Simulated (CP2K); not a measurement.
TeAs in CP2K: convergence with rel cutoff ry

Input of the first run (rel cutoff ry 20); the others differ in this setting and in those tied to it:

teas_converge.inp

```
&GLOBAL
  PROJECT teas_converge
  RUN_TYPE ENERGY_FORCE
  PRINT_LEVEL LOW
&END GLOBAL
&FORCE_EVAL
  METHOD QS
  STRESS_TENSOR ANALYTICAL
  &DFT
    BASIS_SET_FILE_NAME BASIS_MOLOPT
    POTENTIAL_FILE_NAME GTH_POTENTIALS
    &MGRID
      CUTOFF 450
      REL_CUTOFF 20
      NGRIDS 4
    &END MGRID
    &QS
      METHOD GPW
      EPS_DEFAULT 1.0E-9
    &END QS
    &KPOINTS
      SCHEME MONKHORST-PACK 6 6 6
      GAMMA_CENTERED T
      SYMMETRY T
      SYMMETRY_BACKEND SPGLIB
    &END KPOINTS
    &SCF
      SCF_GUESS ATOMIC
      EPS_SCF 1.0E-6
      MAX_SCF 100
      ADDED_MOS 10
      CHOLESKY OFF
      EPS_EIGVAL 1.0E-7
      &DIAGONALIZATION ON
        ALGORITHM STANDARD
      &END DIAGONALIZATION
      &MIXING ON
        METHOD BROYDEN_MIXING
        ALPHA 0.4
        BETA 1.5
        NBUFFER 8
      &END MIXING
      &SMEAR ON
        METHOD FERMI_DIRAC
        ELECTRONIC_TEMPERATURE [K] 580.226
      &END SMEAR
    &END SCF
    &XC
      &XC_FUNCTIONAL
        &LDA_X
        &END LDA_X
        &LDA_C_PW
        &END LDA_C_PW
      &END XC_FUNCTIONAL
    &END XC
    &PRINT
      &KPOINTS ON
      &END KPOINTS
      &MULLIKEN ON
      &END MULLIKEN
      &MO ON
        ENERGIES T
        OCCUPATION_NUMBERS T
        &EACH
          QS_SCF 0
        &END EACH
        ADD_LAST NUMERIC
      &END MO
    &END PRINT
  &END DFT
  &SUBSYS
    &CELL
      ABC 4.1969149200 4.1969149200 4.1969149200
      ALPHA_BETA_GAMMA 59.9999999999 59.9999999998 59.9999999997
      PERIODIC XYZ
    &END CELL
    &COORD
      Te  4.1564839401 2.4712088907 1.7086132821
      As  -0.0966507537 0.0784717683 -0.0438763206
    &END COORD
    &KIND Te
      BASIS_SET DZVP-MOLOPT-SR-GTH-q6
      POTENTIAL GTH-PADE-q6
    &END KIND
    &KIND As
      BASIS_SET DZVP-MOLOPT-SR-GTH-q5
      POTENTIAL GTH-PADE-q5
    &END KIND
    &PRINT
      &ATOMIC_COORDINATES ON
      &END ATOMIC_COORDINATES
      &CELL ON
      &END CELL
    &END PRINT
  &END SUBSYS
  &PRINT
    &FORCES ON
    &END FORCES
    &STRESS_TENSOR ON
    &END STRESS_TENSOR
  &END PRINT
&END FORCE_EVAL
```

Potentials or basis: GTH_POTENTIALS Te GTH-PADE-q6, As GTH-PADE-q5; DZVP-MOLOPT-SR-GTH basis.

Launch:

```console
$ OMP_NUM_THREADS=1 cp2k.psmp -i teas_converge.inp -o teas_converge.out
```

The cell isn't the ideal one: atoms moved at random, drawn with an rms of 0.15 Å.

The cell comes from a database or a generator and needn't be the stable form of this composition.

Hardware: 1 thread of Arm Neoverse V1, on a shared host.

```
rel cutoff ry  energy less the tightest run, at zero smearing (meV/atom)  SCF cycles  CPU time (s)  peak memory (GiB)
           20                                                      -0.08          11           7.5               0.25
           30                                                      -0.02          11           7.7               0.25
           40                                                       0.00          11           7.8               0.25
           50                                                       0.00          11           8.8               0.25
           60                                                       0.00          11            10               0.25
           80                                                       0.00          11            11               0.25
          100                                                       0.00          11            13               0.25
```

Against the tightest run, the energy stays within 1 meV/atom from 20 on. The tightest run that finished is the yardstick and may itself not be fully converged.

Caveat, for the tightest run too: the basis of atomic orbitals isn't converged, which shifts pressures, moduli and gaps. Spin-orbit coupling is left out, which matters for the levels of Te.
